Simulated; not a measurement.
**C5H3N3: a spread of methods and bases**

How do the results and run time of C5H3N3 respond when the settings are drawn wide?

Method: the settings change from run to run; program: unnamed code, Gaussian basis.

## Step 1: The geometry

An earlier PBE0-D4 in a triple-zeta def2 set relaxation fixed the geometry.

SMILES `CC(C#N)(C#N)C#N`, 11 atoms, charge 0, spin multiplicity 1.

Atoms are counted from 1 here; the program's logs count them from 0.

Bond lengths: C1–C2 1.547 Å, C1–H9 1.089 Å, C1–H10 1.089 Å, C1–H11 1.089 Å, C2–C3 1.472 Å, C2–C5 1.472 Å, C2–C7 1.472 Å, C3–N4 1.147 Å, C5–N6 1.147 Å, C7–N8 1.147 Å. Angles: C2–C1–H9 109.1°, C2–C1–H10 109.1°, C2–C1–H11 109.1°, H9–C1–H10 109.8°, H9–C1–H11 109.8°, H10–C1–H11 109.8°, C1–C2–C3 109.7°, C1–C2–C5 109.7°, C1–C2–C7 109.7°, C3–C2–C5 109.2°, C3–C2–C7 109.2°, C5–C2–C7 109.2°, C2–C3–N4 177.7°, C2–C5–N6 177.7°, C2–C7–N8 177.7°.

## Step 2: SVWN5/def2-mTZVP

This run has atoms shaken by 0.03 Å.

File in.yaml:

```yaml
crystal:
  periodic: [false, false, false]
  atoms:
    - {symbol: C, position_ang: [-0.749984, -0.601797, -0.766998]}
    - {symbol: C, position_ang: [0.144880, 0.075305, 0.180229]}
    - {symbol: C, position_ang: [1.510489, -0.019485, -0.310308]}
    - {symbol: N, position_ang: [2.646087, -0.177380, -0.687688]}
    - {symbol: C, position_ang: [-0.159623, 1.564291, 0.268783]}
    - {symbol: N, position_ang: [-0.490702, 2.647049, 0.246943]}
    - {symbol: C, position_ang: [0.118646, -0.460563, 1.482720]}
    - {symbol: N, position_ang: [-0.015389, -0.949574, 2.577368]}
    - {symbol: H, position_ang: [-1.776680, -0.533384, -0.417777]}
    - {symbol: H, position_ang: [-0.745294, -0.150355, -1.811146]}
    - {symbol: H, position_ang: [-0.564554, -1.677241, -0.814429]}
basis:
  gaussian: {orbitals: def2-mTZVP}
hamiltonian: {xc: {name: SVWN5}}
```

The run is started by

```console
$ dft run in.yaml --threads 2 --pin off --events-out ev --progress --plain --max-ram 32768MiB --backend cpu
```

Log:

```text
Functional definition: SVWN5
  name "SVWN5"
  cite "Dirac, Proc. Camb. Phil. Soc. 26, 376 (1930) doi:10.1017/S0305004100016108"
  cite "Slater, Phys. Rev. 81, 385 (1951) doi:10.1103/PhysRev.81.385"
  cite "Vosko, Wilk & Nusair, Can. J. Phys. 58, 1200 (1980) doi:10.1139/p80-159"
  exchange = slater_x
  correlation = vwn5_c
1466 factors; their error is unknown
mean field evaluation 1: about -9605.7965 eV, gradient 8.2e1 eV
mean field evaluation 2: about -9574.2373 eV, gradient 1.4e2 eV
mean field evaluation 4: about -9619.4732 eV, gradient 1.5e1 eV
mean field evaluation 8: about -9619.9267 eV, gradient 7.8e-1 eV
mean field evaluation 16: about -9619.8817 eV, gradient 5.1e-4 eV
mean field -9619.88167392 eV, -353.5241309265 hartree, gradient 8.5e-5 eV, S^2 0.000000; 0 other end points of the search recorded, 0 dependent functions left out
reference -9619.88170936 eV, -353.5241322291 hartree; 27, 27 occupied and 134, 134 virtual orbitals, 1466 factors
Total energy: -9619.88170936 eV, -353.5241322291 hartree
```

Wall time 1.2 s (2 threads of AMD EPYC 7R13, shared host).

## Step 3: CAM-B3LYP/cc-pVTZ-DK

Options: charge +1, multiplicity 2, atoms shaken by 0.03 Å, a grid of angular degree 23, D3(BJ) dispersion, the search for lower states set to full.

File in.yaml:

```yaml
crystal:
  periodic: [false, false, false]
  atoms:
    - {symbol: C, position_ang: [-0.735372, -0.544414, -0.761986]}
    - {symbol: C, position_ang: [0.246844, 0.104518, 0.152723]}
    - {symbol: C, position_ang: [1.542518, 0.017409, -0.294540]}
    - {symbol: N, position_ang: [2.654369, -0.157600, -0.727759]}
    - {symbol: C, position_ang: [-0.171220, 1.516058, 0.228351]}
    - {symbol: N, position_ang: [-0.483362, 2.623407, 0.280591]}
    - {symbol: C, position_ang: [0.141165, -0.431452, 1.488620]}
    - {symbol: N, position_ang: [-0.027210, -0.941896, 2.564026]}
    - {symbol: H, position_ang: [-1.819158, -0.423079, -0.462634]}
    - {symbol: H, position_ang: [-0.721646, -0.177054, -1.774730]}
    - {symbol: H, position_ang: [-0.487132, -1.633827, -0.821146]}
basis:
  gaussian: {orbitals: cc-pVTZ-DK, final_grid: {core_spheres: 8, valence_spheres: 7, degree: 23}}
total_charge: 1
magnetization: {spin_polarized: true, initial_magnetization: 1}
hamiltonian: {xc: {name: CAM-B3LYP}, dispersion: d3bj}
scf: {lower_state_search: full}
```

The run is started by

```console
$ dft run in.yaml --threads 2 --pin off --events-out ev --progress --plain --max-ram 32768MiB --backend cuda --devices 0, --max-vram 18GiB
```

Log, cut to the lines that bear on the results:

```text
Functional definition: CAM-B3LYP
  name "CAM-B3LYP"
  cite "Yanai, Tew & Handy, Chem. Phys. Lett. 393, 51 (2004) doi:10.1016/j.cplett.2004.06.011"
  cite "Iikura, Tsuneda, Yanai & Hirao, J. Chem. Phys. 115, 3540 (2001) doi:10.1063/1.1383587"
  cite "Becke, Phys. Rev. A 38, 3098 (1988) doi:10.1103/PhysRevA.38.3098"
  cite "Lee, Yang & Parr, Phys. Rev. B 37, 785 (1988) doi:10.1103/PhysRevB.37.785"
  cite "Vosko, Wilk & Nusair, Can. J. Phys. 58, 1200 (1980) doi:10.1139/p80-159"
[...]
  # Exact exchange under (alpha + beta erf(omega r))/r, Becke's under what is left of 1/r.
[...]
1539 factors; their error is unknown
366 factors; integrals over basis functions are off by at most 8.9e-6 eV
[...]
mean field -9690.60029240 eV, -356.1229922210 hartree, gradient 4.2e-6 eV, S^2 0.772566; 7 other end points of the search recorded, 0 dependent functions left out
reference -9690.60039588 eV, -356.1229960236 hartree; 27, 26 occupied and 255, 256 virtual orbitals, 1539 factors
Total energy: -9690.84445821 eV, -356.1319651489 hartree
Relativity: scalar
```

It took 59 s on 1 × H100 (card shared with other runs) with 2 threads of AMD EPYC 7R13, shared host; peak host memory 0.89 GiB.

⟨S²⟩ 0.773.

## Step 4: revPBE0/def2-mTZVP

This run has multiplicity 3.

File in.yaml:

```yaml
crystal:
  periodic: [false, false, false]
  atoms:
    - {symbol: C, position_ang: [-0.783984, -0.596045, -0.772022]}
    - {symbol: C, position_ang: [0.185199, 0.140797, 0.182346]}
    - {symbol: C, position_ang: [1.565966, -0.000319, -0.306958]}
    - {symbol: N, position_ang: [2.626653, -0.134659, -0.723027]}
    - {symbol: C, position_ang: [-0.165596, 1.568901, 0.239811]}
    - {symbol: N, position_ang: [-0.472907, 2.674129, 0.255572]}
    - {symbol: C, position_ang: [0.087337, -0.437517, 1.532093]}
    - {symbol: N, position_ang: [-0.019982, -0.917252, 2.568700]}
    - {symbol: H, position_ang: [-1.801985, -0.485810, -0.401722]}
    - {symbol: H, position_ang: [-0.704210, -0.161314, -1.767133]}
    - {symbol: H, position_ang: [-0.516502, -1.650931, -0.807662]}
basis:
  gaussian: {orbitals: def2-mTZVP}
magnetization: {spin_polarized: true, initial_magnetization: 2}
hamiltonian: {xc: {name: revPBE0}}
output: {forces: true}
```

The run is started by

```console
$ dft run in.yaml --threads 2 --pin off --events-out ev --progress --plain --max-ram 32768MiB --backend cpu
```

Log, cut to the lines that bear on the results:

```text
Functional definition: revPBE0
  name "revPBE0"
  cite "Zhang & Yang, Phys. Rev. Lett. 80, 890 (1998) doi:10.1103/PhysRevLett.80.890"
  cite "Adamo & Barone, J. Chem. Phys. 110, 6158 (1999) doi:10.1063/1.478522"
  cite "Perdew, Burke & Ernzerhof, Phys. Rev. Lett. 77, 3865 (1996) doi:10.1103/PhysRevLett.77.3865"
[...]
1444 factors; integrals over basis functions are off by at most 1.1e-3 eV
[...]
mean field -9693.06688314 eV, -356.2136377585 hartree, gradient 4.7e-6 eV, S^2 2.007260; 4 other end points of the search recorded, 0 dependent functions left out
[...]
reference -9693.06691988 eV, -356.2136391089 hartree; 28, 26 occupied and 133, 135 virtual orbitals, 1444 factors
Total energy: -9693.06691988 eV, -356.2136391089 hartree
Atom 0 at    -0.783984    -0.596045    -0.772022 Å, force     0.013972    -0.027871    -0.045938 eV/Å
Atom 1 at     0.185199     0.140797     0.182346 Å, force     1.131915    -0.127033    -0.418428 eV/Å
Atom 2 at     1.565966    -0.000319    -0.306958 Å, force   -15.396599     1.772946     5.762567 eV/Å
Atom 3 at     2.626653    -0.134659    -0.723027 Å, force    14.853112    -1.813537    -5.720256 eV/Å
Atom 4 at    -0.165596     1.568901     0.239811 Å, force    -0.185385    -0.564938     0.037589 eV/Å
Atom 5 at    -0.472907     2.674129     0.255572 Å, force    -0.121037     1.040760    -0.035459 eV/Å
Atom 6 at     0.087337    -0.437517     1.532093 Å, force    -0.285338     0.226044    -0.471830 eV/Å
Atom 7 at    -0.019982    -0.917252     2.568700 Å, force     0.069141    -0.467600     0.936301 eV/Å
Atom 8 at    -1.801985    -0.485810    -0.401722 Å, force    -0.000567    -0.007995    -0.012239 eV/Å
Atom 9 at    -0.704210    -0.161314    -1.767133 Å, force    -0.040835    -0.005610    -0.022441 eV/Å
Atom 10 at    -0.516502    -1.650931    -0.807662 Å, force    -0.038380    -0.025164    -0.009864 eV/Å
Dipole moment:    -0.277317    -0.415763    -0.591334 e Å
```

Wall time 22 s (2 threads of AMD EPYC 7R13, shared host); peak memory 0.64 GiB.

Largest force 16.535 eV/Å, dipole 3.72 D, ⟨S²⟩ 2.007.

## Step 5: PBE0/def2-TZVPP

Options: atoms shaken by 0.08 Å.

File in.yaml:

```yaml
crystal:
  periodic: [false, false, false]
  atoms:
    - {symbol: C, position_ang: [-0.641622, -0.774677, -0.910305]}
    - {symbol: C, position_ang: [0.099567, 0.164362, 0.133427]}
    - {symbol: C, position_ang: [1.611374, 0.045954, -0.261495]}
    - {symbol: N, position_ang: [2.595793, -0.188027, -0.762735]}
    - {symbol: C, position_ang: [-0.196783, 1.487113, 0.251369]}
    - {symbol: N, position_ang: [-0.541513, 2.746088, 0.192308]}
    - {symbol: C, position_ang: [0.065399, -0.406198, 1.398979]}
    - {symbol: N, position_ang: [-0.068410, -0.842844, 2.537558]}
    - {symbol: H, position_ang: [-1.785428, -0.523965, -0.442965]}
    - {symbol: H, position_ang: [-0.689697, -0.204045, -1.730866]}
    - {symbol: H, position_ang: [-0.384202, -1.524800, -0.797202]}
basis:
  gaussian: {orbitals: def2-TZVPP}
hamiltonian: {xc: {name: PBE0}}
```

The run is started by

```console
$ dft run in.yaml --threads 2 --pin off --events-out ev --progress --plain --max-ram 32768MiB --backend cuda --devices 0, --max-vram 18GiB
```

Log:

```text
Functional definition: PBE0
  name "PBE0"
  cite "Adamo & Barone, J. Chem. Phys. 110, 6158 (1999) doi:10.1063/1.478522"
  cite "Perdew, Burke & Ernzerhof, Phys. Rev. Lett. 77, 3865 (1996) doi:10.1103/PhysRevLett.77.3865"
  parent pbe
  parameter a = 0.25
  parameter kappa = 0.804
  parameter beta = 0.06672455060314922
  exchange = (1 - a)*pbe_x(kappa = kappa, mu = beta*pi^2/3) + a*exact_x
  correlation = pbe_c(beta = beta)
1542 factors; their error is unknown
mean field evaluation 1: about -9678.3367 eV, gradient 6.8e1 eV
mean field evaluation 2: about -9662.6236 eV, gradient 1.1e2 eV
mean field evaluation 4: about -9687.1313 eV, gradient 1.4e1 eV
mean field evaluation 8: about -9687.5229 eV, gradient 1.6e-1 eV
mean field evaluation 16: about -9687.5431 eV, gradient 3.1e-4 eV
mean field -9687.54305539 eV, -356.0106408330 hartree, gradient 3.8e-5 eV, S^2 0.000000; 0 other end points of the search recorded, 0 dependent functions left out
reference -9687.54308499 eV, -356.0106419209 hartree; 27, 27 occupied and 263, 263 virtual orbitals, 1542 factors
Total energy: -9687.54308499 eV, -356.0106419209 hartree
```

Wall time 7 s (1 × H100 (card shared with other runs) with 2 threads of AMD EPYC 7R13, shared host); peak host memory 0.83 GiB.

## Step 6: wB97X/ANO-RCC-VTZP

Options: relativity set to none.

File in.yaml:

```yaml
crystal:
  periodic: [false, false, false]
  atoms:
    - {symbol: C, position_ang: [-0.783984, -0.596045, -0.772022]}
    - {symbol: C, position_ang: [0.185199, 0.140797, 0.182346]}
    - {symbol: C, position_ang: [1.565966, -0.000319, -0.306958]}
    - {symbol: N, position_ang: [2.626653, -0.134659, -0.723027]}
    - {symbol: C, position_ang: [-0.165596, 1.568901, 0.239811]}
    - {symbol: N, position_ang: [-0.472907, 2.674129, 0.255572]}
    - {symbol: C, position_ang: [0.087337, -0.437517, 1.532093]}
    - {symbol: N, position_ang: [-0.019982, -0.917252, 2.568700]}
    - {symbol: H, position_ang: [-1.801985, -0.485810, -0.401722]}
    - {symbol: H, position_ang: [-0.704210, -0.161314, -1.767133]}
    - {symbol: H, position_ang: [-0.516502, -1.650931, -0.807662]}
basis:
  gaussian: {orbitals: ANO-RCC-VTZP}
hamiltonian: {xc: {name: wB97X}, pseudopotentials: {relativity: none}}
output: {forces: true}
```

Launched as before.

Log, cut to the lines that bear on the results:

```text
Functional definition: wB97X
  name "wB97X"
  cite "Chai & Head-Gordon, J. Chem. Phys. 128, 084106 (2008) doi:10.1063/1.2834918"
  cite "Becke, J. Chem. Phys. 107, 8554 (1997) doi:10.1063/1.475007"
[...]
  # The coefficients of nought are those of the uniform gas.
[...]
      + exact_x_lr(omega)
[...]
      + integral(e_c_pw_opposite_spin*poly(b97_u_opposite, 1, cos1, cos2, cos3, cos4))
1891 factors; their error is unknown
437 factors; integrals over basis functions are off by at most 3.3e-6 eV
[...]
mean field -9702.07179055 eV, -356.5445620023 hartree, gradient 4.9e-5 eV, S^2 0.000000; 0 other end points of the search recorded, 0 dependent functions left out
[...]
reference -9702.07174081 eV, -356.5445601745 hartree; 27, 27 occupied and 255, 255 virtual orbitals, 1891 factors
WARN: the results are in doubt because the basis set is contracted for relativity, which is off
Total energy: -9702.07174081 eV, -356.5445601745 hartree
[...]
Atom 1 at     0.185199     0.140797     0.182346 Å, force    -0.092285    -0.070191    -0.091039 eV/Å
Atom 2 at     1.565966    -0.000319    -0.306958 Å, force     0.556849    -0.071176    -0.219288 eV/Å
Atom 3 at     2.626653    -0.134659    -0.723027 Å, force    -0.365563     0.044584     0.140611 eV/Å
Atom 4 at    -0.165596     1.568901     0.239811 Å, force    -0.162506     0.580452     0.007600 eV/Å
Atom 5 at    -0.472907     2.674129     0.255572 Å, force     0.103680    -0.380258    -0.007229 eV/Å
Atom 6 at     0.087337    -0.437517     1.532093 Å, force    -0.056952    -0.252754     0.544292 eV/Å
Atom 7 at    -0.019982    -0.917252     2.568700 Å, force     0.034834     0.163070    -0.357196 eV/Å
Atom 8 at    -1.801985    -0.485810    -0.401722 Å, force     0.038935    -0.010125    -0.023313 eV/Å
Atom 9 at    -0.704210    -0.161314    -1.767133 Å, force    -0.010011    -0.024538     0.038143 eV/Å
Atom 10 at    -0.516502    -1.650931    -0.807662 Å, force    -0.018426     0.042349    -0.004947 eV/Å
Dipole moment:    -0.498674    -0.379125    -0.491090 e Å
In doubt: the basis set is contracted for relativity, which is off
```

It took 12 s on 1 × H100 (card shared with other runs) with 2 threads of AMD EPYC 7R13, shared host; peak host memory 1.3 GiB.

Largest force 0.603 eV/Å, dipole 3.82 D. The log holds a warning on this run.

(Continued in part 2 of 2.)
